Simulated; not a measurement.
# BPd2: what a guessed cell relaxes into, part 2 of 2

Where does this trial cell of BPd2 go when cell and atoms are let free?

DFT PBE, scalar-relativistic, plane waves, PAW. The steps go on from the part before.

## (4) Spin check on a coarse mesh

Input file input.yaml:

```yaml
crystal:
  lattice:
    - [2.7670326302, 0.0, 0.0]
    - [0.0, 2.7670326302, 0.0]
    - [0.0, 0.0, 9.5693463803]
  atoms:
    - { symbol: B, position: [0.5, 0.5, 0.3344324055] }
    - { symbol: B, position: [0.5, 0.5, 0.6655675945] }
    - { symbol: Pd, position: [0.0, 0.0, 0.7785965394], spin: 1.0 }
    - { symbol: Pd, position: [0.0, 0.0, 0.2214034606], spin: 1.0 }
    - { symbol: Pd, position: [0.0, 0.0, 0.5], spin: 1.0 }
    - { symbol: Pd, position: [0.5, 0.5, 0.0], spin: 1.0 }
basis:
  ecutwfc: 420
kpoints:
  mp_grid: { grid: [6, 6, 2] }
hamiltonian:
  xc: pbe
scf:
  occupations: { method: gaussian, width: 0.1 }
  lower_state_search: "off"
output:
  forces: true
  stress: true
  eigenvalues: true
  populations: true
magnetization:
  spin_polarized: true
```

On the command line:

```console
dft run input.yaml --threads 1 --pin off --max-ram 2560MiB --backend cpu --events-out ev --progress --plain --runs-dir out
```

The program printed, cut to the lines that bear on the results:

```text
[...]
SCF converged after 16 iterations
Magnetization: -0.0000 μB (39.0000 up, 39.0000 down)
Absolute magnetization: 0.0000 μB (∫|ρ↑−ρ↓|, with the PAW one-centre terms)
Spin contamination: 0.0000 ħ² per cell (⟨S²⟩ above its minimum at these occupations)
Per-site moments (μB) at R_I (Å): [(-1.7407631730536532e-6, 0.9222047778605003), (-1.7407631731163762e-6, 0.9222047778605001), (-5.844714512677008e-7, 0.9222047778605001), (-5.844714511241523e-7, 0.9222047778605003), (-1.397362208229004e-6, 1.0385235112170417), (-1.2973261876972115e-6, [...]
Free energy (F): -28202.418527 eV
[...]
E sigma→0 (E₀):  -28202.406813 eV
Entropy (-TS):   -0.023430 eV (-3.905 meV/atom)
Fermi energy:    18.761406 eV
[...]
--- Forces (eV/Å), atoms counted from 1 ---
  atom   1  B      0.00000000     0.00000000    -0.00034854
  atom   2  B      0.00000000     0.00000000     0.00034854
  atom   3  Pd     0.00000000     0.00000000     0.00029671
  atom   4  Pd     0.00000000     0.00000000    -0.00029671
  atom   5  Pd     0.00000000     0.00000000     0.00000000
  atom   6  Pd     0.00000000    -0.00000000     0.00000000
[...]
--- Stress (GPa, compression-positive) ---
       -0.015192       0.000000       0.000000
        0.000000      -0.015192       0.000000
        0.000000       0.000000       0.035851
  P = ⅓ Tr σ = 0.0018 GPa (0.018 kbar)
--- Band table (eV; the first three rows and the last of 40) ---
[...]
--- Löwdin populations: 6 sites ---
  site symbol       q [e]    m [muB]
     0      B      4.0841    -0.0000
     1      B      4.0841    -0.0000
     2     Pd     17.1210    -0.0000
     3     Pd     17.1210    -0.0000
     4     Pd     17.1100    -0.0000
     5     Pd     17.4051    -0.0000
  spilling = 0.013778 (of n_electrons = 78.000000)
```

Run time: 13 s. Hardware: 1 thread of Arm Neoverse V1, shared host; peak memory 0.39 GiB.

By site:

| atom | Löwdin electrons |
| --- | --- |
| B1 | 4.08 |
| B2 | 4.08 |
| Pd3 | 17.12 |
| Pd4 | 17.12 |
| Pd5 | 17.11 |
| Pd6 | 17.41 |

The Löwdin counts miss 1.08 of the 78 electrons, which the atomic orbitals do not span, so they are no charges.

The same cell is solved with trial moments on Pd. The largest site moment that stays is 0.00 μB and the cell's total 0.00 μB. The workflow keeps spin only above 0.25 μB on a site, so the next run goes without spin.

## (5) Relaxation on the finer mesh

The end of the coarse run is made exact in the group found at a tolerance of 0.06 Å and reduced to its primitive cell.

Input file input.yaml:

```yaml
crystal:
  lattice:
    - [2.7670326302, 0.0, 0.0]
    - [0.0, 2.7670326302, 0.0]
    - [0.0, 0.0, 9.5693463803]
  atoms:
    - { symbol: B, position: [0.5, 0.5, 0.3344324055] }
    - { symbol: B, position: [0.5, 0.5, 0.6655675945] }
    - { symbol: Pd, position: [0.0, 0.0, 0.7785965394] }
    - { symbol: Pd, position: [0.0, 0.0, 0.2214034606] }
    - { symbol: Pd, position: [0.0, 0.0, 0.5] }
    - { symbol: Pd, position: [0.5, 0.5, 0.0] }
basis:
  ecutwfc: 420
kpoints:
  mp_grid: { grid: [14, 14, 4] }
hamiltonian:
  xc: pbe
scf:
  occupations: { method: gaussian, width: 0.1 }
output:
  forces: true
  stress: true
  eigenvalues: true
relax:
  adjacent_minimum: "off"
  f_tol: 0.01
  max_steps: 80
  cell: { stress_tol: 0.05 }
```

On the command line:

```console
dft run input.yaml --threads 1 --pin off --max-ram 2560MiB --backend cpu --events-out ev --progress --plain --runs-dir out
```

The program printed, cut to the lines that bear on the results:

```text
Warning: RAYON_NUM_THREADS=1 ignored (pool sized by the plan → 1); use --threads N
[...]
[... 4 set-up lines as earlier in the session ...]
[...]
Crystal: 6 atoms, lattice volume = 73.267 Å³
Basis set: ecut = 420 eV, 1475 PW (Γ), exchange–correlation on 40×40×128 points (8 copies of the dense FFT grid, shifted against one another)
Bands: 47, of which v1, the nominal top of the filled ones, is band 39 counted from 1 (38 counted from 0)
[... 1 set-up line as earlier in the session ...]
Space group: P4/mmm (ITA 123), of the structure as read, at distance tolerance 4.2e-5 Å
k-points: 108 of 784
[...]
SCF iter   1: F=—  HF=-28202.446710 eV  |F-HF|=—  |Δ(HF+E_count)|=         —  Δρ=6.57e-3  dr2=9.86e-2  ethr=1.77e-3  ⟨swp⟩=6.1  Hψ=18823  notcnv=0  defer=20
[...]
       -0.039291      -0.000000      -0.000000
       -0.000000      -0.039291      -0.000000
       -0.000000      -0.000000      -0.016013
  P = ⅓ Tr σ = -0.0315 GPa (-0.315 kbar)
--- Band table (eV; the first three rows and the last of 108) ---
[...]
--- Relaxed structure (3 steps of the walk, 3 accepted, 1 SCFs on fresh bases) ---
  F+E_penalty+E_count = -28202.44645095 eV   max|allowed force component| = 3.240e-3 eV/Å   (the final SCF, on the basis selected at the relaxed cell)
  cell:  # Å, volume = 73.2681 Å³
    - [2.7632700073327188, 0.0, 0.0]
    - [0.0, 2.7632700073327188, 0.0]
    - [0.0, 0.0, 9.595520544086941]
  atoms:
    - { symbol: B, position: [0.5, 0.5, 0.3338084334709174] }
    - { symbol: B, position: [0.5, 0.5, 0.6661915665290826] }
    - { symbol: Pd, position: [-7.069026141650184e-36, 4.304855663184406e-37, 0.7794122847230798] }
    - { symbol: Pd, position: [-2.7188562083269938e-36, -1.7445994003431542e-36, 0.22058771527692037] }
    - { symbol: Pd, position: [-5.9814836583193864e-36, -2.696199073257602e-36, 0.5000000000000001] }
    - { symbol: Pd, position: [0.5, 0.5, 1.5106600170972383e-20] }
```

It took 69 s on 1 thread of Arm Neoverse V1, shared host; peak memory 0.52 GiB.

Step by step:

| step | energy from step 1 (eV/cell) | largest force component (eV/Å) | pressure (GPa) | volume (Å³) |
| --- | --- | --- | --- | --- |
| 1 | 0.0000 | 0.0988 | 0.07 | 73.27 |
| 2 | -0.0011 | 0.0681 | 0.19 | 73.15 |
| 3 | -0.0016 | 0.0032 | -0.03 | 73.27 |
| 4 | -0.0016 | 0.0032 | -0.03 | 73.27 |

Step 1 is the start. Step 4 repeats the geometry before it on a plane-wave basis chosen anew for that cell, so its energy need not be comparable with the rows above.

|  | before | after | change |
| --- | --- | --- | --- |
| a (Å) | 2.767 | 2.763 | -0.1 % |
| b (Å) | 2.767 | 2.763 | -0.1 % |
| c (Å) | 9.569 | 9.596 | +0.3 % |
| volume (Å³/atom) | 12.21 | 12.21 | 0.0 % |
| shortest distance (Å) | 2.236 | 2.236 | 0.0 % |
| space group (0.01 Å) | P4/mmm | P4/mmm | same |

Forces and stress were held to the start's 16 operations: a distortion of lower symmetry was not tested.

## (6) What came out

The summary covers parts 1 to 2. Changes of volume or cell count from the first structure of part 1.

```
                              quantity                                                                      value
symmetry at the end (tolerance 0.05 Å)                                               space group P4/mmm (No. 123)
                     conventional cell  a = 2.763 Å, b = 2.763 Å, c = 9.596 Å, α = 90.00°, β = 90.00°, γ = 90.00°
                                volume                                                              12.21 Å³/atom
              energy over the elements                                                              +0.13 eV/atom
                       gap on the mesh                                                               none (metal)
```

**Reading.** The space group P4/mmm (No. 123) is kept, and the volume per atom grows by 13.7 % from the first guess. The formation energy is positive, so the separate elements lie lower. No finished test with a distortion of lower symmetry is shown, so the end may be a saddle point. Other magnetic orders were not searched.
